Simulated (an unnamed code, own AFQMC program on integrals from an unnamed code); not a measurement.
# TiB (doublet): quantum Monte Carlo beside coupled cluster at distance Ti1–B2 = 4.695 Å, def2-SVP

How near does AFQMC come to the top of the ladder for TiB (doublet)?

Computed with the unnamed code, Gaussian basis, and an in-house AFQMC program on its integrals; all values are calculated. Level: def2-SVP, frozen cores.

To be run: PBE (unrestricted); PBE0 (unrestricted); B3LYP (unrestricted); B2PLYP (unrestricted); CCSD(T) on UHF; CCSDT(Q) on UHF; Phaseless AFQMC, CISD trial on UHF; Phaseless AFQMC, single-determinant trial on UHF; Phaseless AFQMC, CISD trial on ROHF; Phaseless AFQMC, single-determinant trial on ROHF.

20 further runs of the same task are left out: 2 for a known fault of the program, 18 that didn't finish.

### Step 1. What is computed

The geometry derives from a PBE0/def2-TZVP stationary point (not a proven minimum). One bond is set to the value named and the two fragments are kept rigid.

2 atoms, charge 0, spin multiplicity 2.

Atoms are counted from 1 here; the program's logs count them from 0.

No contacts short enough for the rule that draws bonds.

### Step 2. PBE (unrestricted)

The input, in.yaml:

```yaml
crystal:
  periodic: [false, false, false]
  atoms:
    - {symbol: Ti, position_ang: [0.000000, 0.000000, 0.000000]}
    - {symbol: B, position_ang: [0.000000, 0.000000, 4.695000]}
basis:
  gaussian: {orbitals: def2-SVP}
magnetization: {spin_polarized: true, initial_magnetization: 1}
hamiltonian: {xc: {name: PBE}}
output: {orbitals: {seedname: orbitals}}
```

Started as:

```
dft run in.yaml --threads 1 --pin off --events-out ev --progress --plain --max-ram 1382MiB
```

Standard output (excerpt; [...] marks lines left out):

```text
Functional definition: PBE
  name "PBE"
  cite "Perdew, Burke & Ernzerhof, Phys. Rev. Lett. 77, 3865 (1996) doi:10.1103/PhysRevLett.77.3865"
  parent pbe
[...]
534 factors; their error is unknown
[...]
mean field -23771.23753473 eV, -873.5768666777 hartree, gradient 6.0e-6 eV, S^2 2.097451; 29 other end points of the search recorded, 0 dependent functions left out
reference -23771.23757785 eV, -873.5768682623 hartree; 14, 13 occupied and 31, 32 virtual orbitals, 534 factors
Total energy: -23771.23757785 eV, -873.5768682623 hartree
```

It took 4 min on 1 thread of Arm Neoverse V1, shared host.

From the report: ⟨S²⟩ of the determinant 2.097 (pure doublet: 0.75). The determinant is far from a pure spin state, so its energy mixes those of several spin states (harmless only where they are near-degenerate, as at dissociation).

### Step 3. PBE0 (unrestricted)

Changes to in.yaml since step 2:

```diff
@@ -8,3 +8,3 @@
 magnetization: {spin_polarized: true, initial_magnetization: 1}
-hamiltonian: {xc: {name: PBE}}
+hamiltonian: {xc: {name: PBE0}}
 output: {orbitals: {seedname: orbitals}}
```

Launched as before.

Standard output (excerpt; [...] marks lines left out):

```text
Functional definition: PBE0
  name "PBE0"
  cite "Adamo & Barone, J. Chem. Phys. 110, 6158 (1999) doi:10.1063/1.478522"
  cite "Perdew, Burke & Ernzerhof, Phys. Rev. Lett. 77, 3865 (1996) doi:10.1103/PhysRevLett.77.3865"
  parent pbe
[...]
494 factors; integrals over basis functions are off by at most 2.3e-4 eV
[...]
mean field -23772.52345976 eV, -873.6241235509 hartree, gradient 8.0e-8 eV, S^2 1.759338; 16 other end points of the search recorded, 0 dependent functions left out
reference -23772.52349227 eV, -873.6241247456 hartree; 14, 13 occupied and 31, 32 virtual orbitals, 494 factors
Total energy: -23772.52349227 eV, -873.6241247456 hartree
```

Run time: 2.8 min. Hardware: 1 thread of Arm Neoverse V1, shared host.

From the report: ⟨S²⟩ of the determinant 1.759 (pure doublet: 0.75). The determinant is far from a pure spin state, so its energy mixes those of several spin states (harmless only where they are near-degenerate, as at dissociation).

### Step 4. B3LYP (unrestricted)

Changes to in.yaml since step 3:

```diff
@@ -8,3 +8,2 @@
 magnetization: {spin_polarized: true, initial_magnetization: 1}
-hamiltonian: {xc: {name: PBE0}}
-output: {orbitals: {seedname: orbitals}}
+hamiltonian: {xc: {name: B3LYP}}
```

Same command.

Standard output (excerpt; [...] marks lines left out):

```text
Functional definition: B3LYP
  name "B3LYP"
  cite "Stephens, Devlin, Chabalowski & Frisch, J. Phys. Chem. 98, 11623 (1994) doi:10.1021/j100096a001"
  cite "Becke, Phys. Rev. A 38, 3098 (1988) doi:10.1103/PhysRevA.38.3098"
  cite "Lee, Yang & Parr, Phys. Rev. B 37, 785 (1988) doi:10.1103/PhysRevB.37.785"
  cite "Vosko, Wilk & Nusair, Can. J. Phys. 58, 1200 (1980) doi:10.1139/p80-159"
[...]
494 factors; integrals over basis functions are off by at most 2.3e-4 eV
[...]
mean field -23779.79241810 eV, -873.8912528429 hartree, gradient 2.5e-6 eV, S^2 1.756659; 23 other end points of the search recorded, 0 dependent functions left out
reference -23779.79263932 eV, -873.8912609728 hartree; 14, 13 occupied and 31, 32 virtual orbitals, 494 factors
Total energy: -23779.79263932 eV, -873.8912609728 hartree
```

It took 1.7 min on 1 thread of Arm Neoverse V1, shared host.

From the report: ⟨S²⟩ of the determinant 1.757 (pure doublet: 0.75). The determinant is far from a pure spin state, so its energy mixes those of several spin states (harmless only where they are near-degenerate, as at dissociation).

### Step 5. B2PLYP (unrestricted)

Changes to in.yaml since step 4:

```diff
@@ -8,2 +8,3 @@
 magnetization: {spin_polarized: true, initial_magnetization: 1}
-hamiltonian: {xc: {name: B3LYP}}
+hamiltonian: {xc: {name: B2PLYP}}
+correlation: {electrons: outside_noble_gas}
```

Launched as before.

Standard output (excerpt; [...] marks lines left out):

```text
Functional definition: B2PLYP
  name "B2PLYP"
  cite "Grimme, J. Chem. Phys. 124, 034108 (2006) doi:10.1063/1.2148954"
  cite "Becke, Phys. Rev. A 38, 3098 (1988) doi:10.1103/PhysRevA.38.3098"
  cite "Lee, Yang & Parr, Phys. Rev. B 37, 785 (1988) doi:10.1103/PhysRevB.37.785"
[...]
494 factors; integrals over basis functions are off by at most 2.3e-4 eV
[...]
mean field -23771.12804720 eV, -873.5728430854 hartree, gradient 1.2e-10 eV, S^2 1.757080; 22 other end points of the search recorded, 0 dependent functions left out
10 core orbitals not correlated: weight in the atoms' cores, before any rotation towards them, 1.000 or more for the frozen orbitals, at most 0.000 for the correlated occupied ones
reference -23771.12818329 eV, -873.5728480864 hartree; 4, 3 occupied and 31, 32 virtual orbitals, 494 factors
second order -2.36149299 eV of doubles, -0.00000000 eV of singles
Total energy: -23771.76578639 eV, -873.5962795684 hartree
```

Wall time 2.6 min (1 thread of Arm Neoverse V1, shared host).

From the report: ⟨S²⟩ of the determinant 1.757 (pure doublet: 0.75). The determinant is far from a pure spin state, so its energy mixes those of several spin states (harmless only where they are near-degenerate, as at dissociation).

### Step 6. CCSD(T) on UHF

Changes to in.yaml since step 5:

```diff
@@ -8,3 +8,2 @@
 magnetization: {spin_polarized: true, initial_magnetization: 1}
-hamiltonian: {xc: {name: B2PLYP}}
-correlation: {electrons: outside_noble_gas}
+correlation: {method: ccsd_t, electrons: outside_noble_gas, hamiltonian_folder: ham}
```

The command is unchanged.

Standard output (excerpt; [...] marks lines left out):

```text
Functional definition: HF
  name "HF"
  cite "Fock, Z. Phys. 61, 126 (1930) doi:10.1007/BF01340294"
  parent pbe
[...]
494 factors; integrals over basis functions are off by at most 2.3e-4 eV
[...]
mean field -23749.76604709 eV, -872.7878040610 hartree, gradient 3.3e-10 eV, S^2 1.764099; 74 other end points of the search recorded, 0 dependent functions left out
determinant -23749.76604709 eV, -872.7878040610 hartree, with singles and doubles -23752.43141680 eV, -872.8857545912 hartree
determinant -23749.76463667 eV, -872.7877522291 hartree, with singles and doubles -23752.42945859 eV, -872.8856826283 hartree
determinant -23749.76404028 eV, -872.7877303120 hartree, with singles and doubles -23752.42885383 eV, -872.8856604038 hartree
determinant -23749.75079837 eV, -872.7872436808 hartree, with singles and doubles -23752.41573766 eV, -872.8851783935 hartree
[...]
determinant -23748.96051888 eV, -872.7582014452 hartree, with singles and doubles -23752.18829108 eV, -872.8768198856 hartree
determinant -23748.94927618 eV, -872.7577882837 hartree, with singles and doubles -23752.17835800 eV, -872.8764548518 hartree
determinant -23748.94889669 eV, -872.7577743375 hartree, with singles and doubles -23752.17777523 eV, -872.8764334352 hartree
determinant -23748.94876761 eV, -872.7577695941 hartree, with singles and doubles -23752.17584023 eV, -872.8763623253 hartree
10 core orbitals not correlated: weight in the atoms' cores, before any rotation towards them, 1.000 or more for the frozen orbitals, at most 0.000 for the correlated occupied ones
reference -23749.76604709 eV, -872.7878040610 hartree; 4, 3 occupied and 31, 32 virtual orbitals, 494 factors
second order -1.75529546 eV of doubles, -0.00000000 eV of singles
cycle   1  -2.66515253 eV  change   -8.5e-7 eV  update   6.8e-6
perturbative correction -0.04830542 eV, -0.0017751915 hartree
Total energy: -23752.47950504 eV, -872.8875218015 hartree
```

Wall time 66 s (1 thread of Arm Neoverse V1, shared host).

From the report: ⟨S²⟩ of the determinant 1.764 (pure doublet: 0.75); correlation -2.7135 eV; T1 0.018; largest double amplitude 0.14. The determinant is far from a pure spin state, so its energy mixes those of several spin states (harmless only where they are near-degenerate, as at dissociation).

This run also writes the integrals to the folder ham.

### Step 7. CCSDT(Q) on UHF

Changes to in.yaml since step 6:

```diff
@@ -8,2 +8,2 @@
 magnetization: {spin_polarized: true, initial_magnetization: 1}
-correlation: {method: ccsd_t, electrons: outside_noble_gas, hamiltonian_folder: ham}
+correlation: {method: ccsdt_q, electrons: outside_noble_gas}
```

Same command.

Standard output (excerpt; [...] marks lines left out):

```text
Functional definition: HF
  name "HF"
  cite "Fock, Z. Phys. 61, 126 (1930) doi:10.1007/BF01340294"
  parent pbe
[...]
802 factors; integrals over basis functions are off by at most 1.3e-7 eV
[...]
mean field -23749.76608333 eV, -872.7878053929 hartree, gradient 5.6e-10 eV, S^2 1.764101; 79 other end points of the search recorded, 0 dependent functions left out
determinant -23749.76608333 eV, -872.7878053929 hartree, with singles and doubles -23752.43159789 eV, -872.8857612459 hartree
determinant -23749.76467270 eV, -872.7877535531 hartree, with singles and doubles -23752.42963862 eV, -872.8856892442 hartree
determinant -23749.76407631 eV, -872.7877316363 hartree, with singles and doubles -23752.42903351 eV, -872.8856670070 hartree
determinant -23749.75082993 eV, -872.7872448407 hartree, with singles and doubles -23752.41591964 eV, -872.8851850810 hartree
[...]
determinant -23748.94930769 eV, -872.7577894415 hartree, with singles and doubles -23752.17853367 eV, -872.8764613076 hartree
determinant -23748.94892741 eV, -872.7577754664 hartree, with singles and doubles -23752.17794780 eV, -872.8764397772 hartree
determinant -23748.94880234 eV, -872.7577708704 hartree, with singles and doubles -23752.17601576 eV, -872.8763687761 hartree
10 core orbitals not correlated: weight in the atoms' cores, before any rotation towards them, 1.000 or more for the frozen orbitals, at most 0.000 for the correlated occupied ones
reference -23749.76608333 eV, -872.7878053929 hartree; 4, 3 occupied and 31, 32 virtual orbitals, 802 factors
second order -1.75541275 eV of doubles, -0.00000000 eV of singles
cycle   1  -2.28173609 eV  change   -5.3e-1 eV  update   9.0e-2
[...]
cycle  59  -2.73524729 eV  change   -2.6e-8 eV  update   5.7e-7
perturbative correction -0.00078095 eV, -0.0000286994 hartree
Total energy: -23752.50211157 eV, -872.8883525762 hartree
```

Run time: 2.3 min. Hardware: 1 thread of Arm Neoverse V1, shared host.

From the report: ⟨S²⟩ of the determinant 1.764 (pure doublet: 0.75); correlation -2.7360 eV; T1 0.019; largest double amplitude 0.14. The determinant is far from a pure spin state, so its energy mixes those of several spin states (harmless only where they are near-degenerate, as at dissociation).

### Step 8. Phaseless AFQMC, CISD trial on UHF

It reads the integrals that the CCSD(T) run on this determinant wrote.

Started as:

```
afqmc ham --method phaseless --trial cisd --walkers 60 --populations 1 --least-time 40 --time-step 0.005 --steps-per-block 50 --equilibration-blocks 40 --max-blocks 300 --target-error 0.00064 --factor-cut 1e-05 --start spin_pure --seed 8575 --release-times 0.24,0.6,1.2,2,3,4.2 --release-step 0.04 --release-every 4 --taylor-order 6
```

Standard output:

```text
orbitals 35  electrons 4 3  factors 255 of 494
reference energy -872.78780406 Eh
CCSD correlation -0.09794307 Eh in 20 cycles, weight of the determinant in the CISD state 0.8694
energy of the start -872.885612 Eh
 block  time / (1/Eh)  mean weight  energy / Eh
     1     0.250  1.0010  -872.884930
     2     0.500  0.9998  -872.884841
     3     0.750  1.0005  -872.884801
     4     1.000  1.0007  -872.885165
     5     1.250  0.9994  -872.885996
     6     1.500  0.9997  -872.886191
     7     1.750  0.9993  -872.885857
     8     2.000  0.9999  -872.886270
     9     2.250  1.0003  -872.886969
    10     2.500  0.9998  -872.887262
    11     2.750  0.9988  -872.887249
    16     4.000  1.0009  -872.885807
    21     5.250  1.0002  -872.886040
    26     6.500  1.0001  -872.888743
    31     7.750  1.0001  -872.885641
    36     9.000  1.0001  -872.886861
    41    10.250  1.0003  -872.885028
    46    11.500  0.9997  -872.888316
    51    12.750  1.0002  -872.886570
    56    14.000  0.9940  -872.888509
    61    15.250  0.9987  -872.889466
    66    16.500  0.9983  -872.879639
    71    17.750  0.9980  -872.885598
    76    19.000  1.0013  -872.889590
    81    20.250  0.9992  -872.886559
    86    21.500  1.0001  -872.886769
    91    22.750  1.0003  -872.886234
    96    24.000  1.0013  -872.887873
   101    25.250  1.0002  -872.889302
   106    26.500  1.0022  -872.886411
   111    27.750  0.9978  -872.887218
   116    29.000  0.9983  -872.892256
   121    30.250  0.9998  -872.887763
   126    31.500  1.0015  -872.886415
   131    32.750  1.0002  -872.883783
   136    34.000  0.9984  -872.885564
   141    35.250  1.0020  -872.888600
   146    36.500  0.9990  -872.890559
   151    37.750  0.9985  -872.887535
   156    39.000  0.9999  -872.888416
   161    40.250  1.0000  -872.885490
   166    41.500  1.0025  -872.894272
   171    42.750  1.0023  -872.892616
   176    44.000  0.9980  -872.888110
   181    45.250  1.0010  -872.893044
   186    46.500  1.0002  -872.885934
   191    47.750  1.0005  -872.884802
   196    49.000  1.0005  -872.890100
blocks merged  error / Eh  count
     1  0.000169  160
     2  0.000210  80
     4  0.000265  40
     8  0.000281  20
    16  0.000218  10
released: time / (1/Eh)  energy / Eh  error  mean overlap
  0.24  -872.887729  0.000320  1.0216
  0.60  -872.887718  0.000311  1.0269
  1.20  -872.887748  0.000282  1.0181
  2.00  -872.887357  0.000411  1.0297
  3.00  -872.888053  0.000749  0.9813
  4.20  -872.890402  0.001312  0.8984
energy -872.887518 +/- 0.000281 Eh
```

Energy -23752.4794 ± 0.0076 eV. Caveats: constraint bias not in the error.

(Part 1 of 2 ends here.)
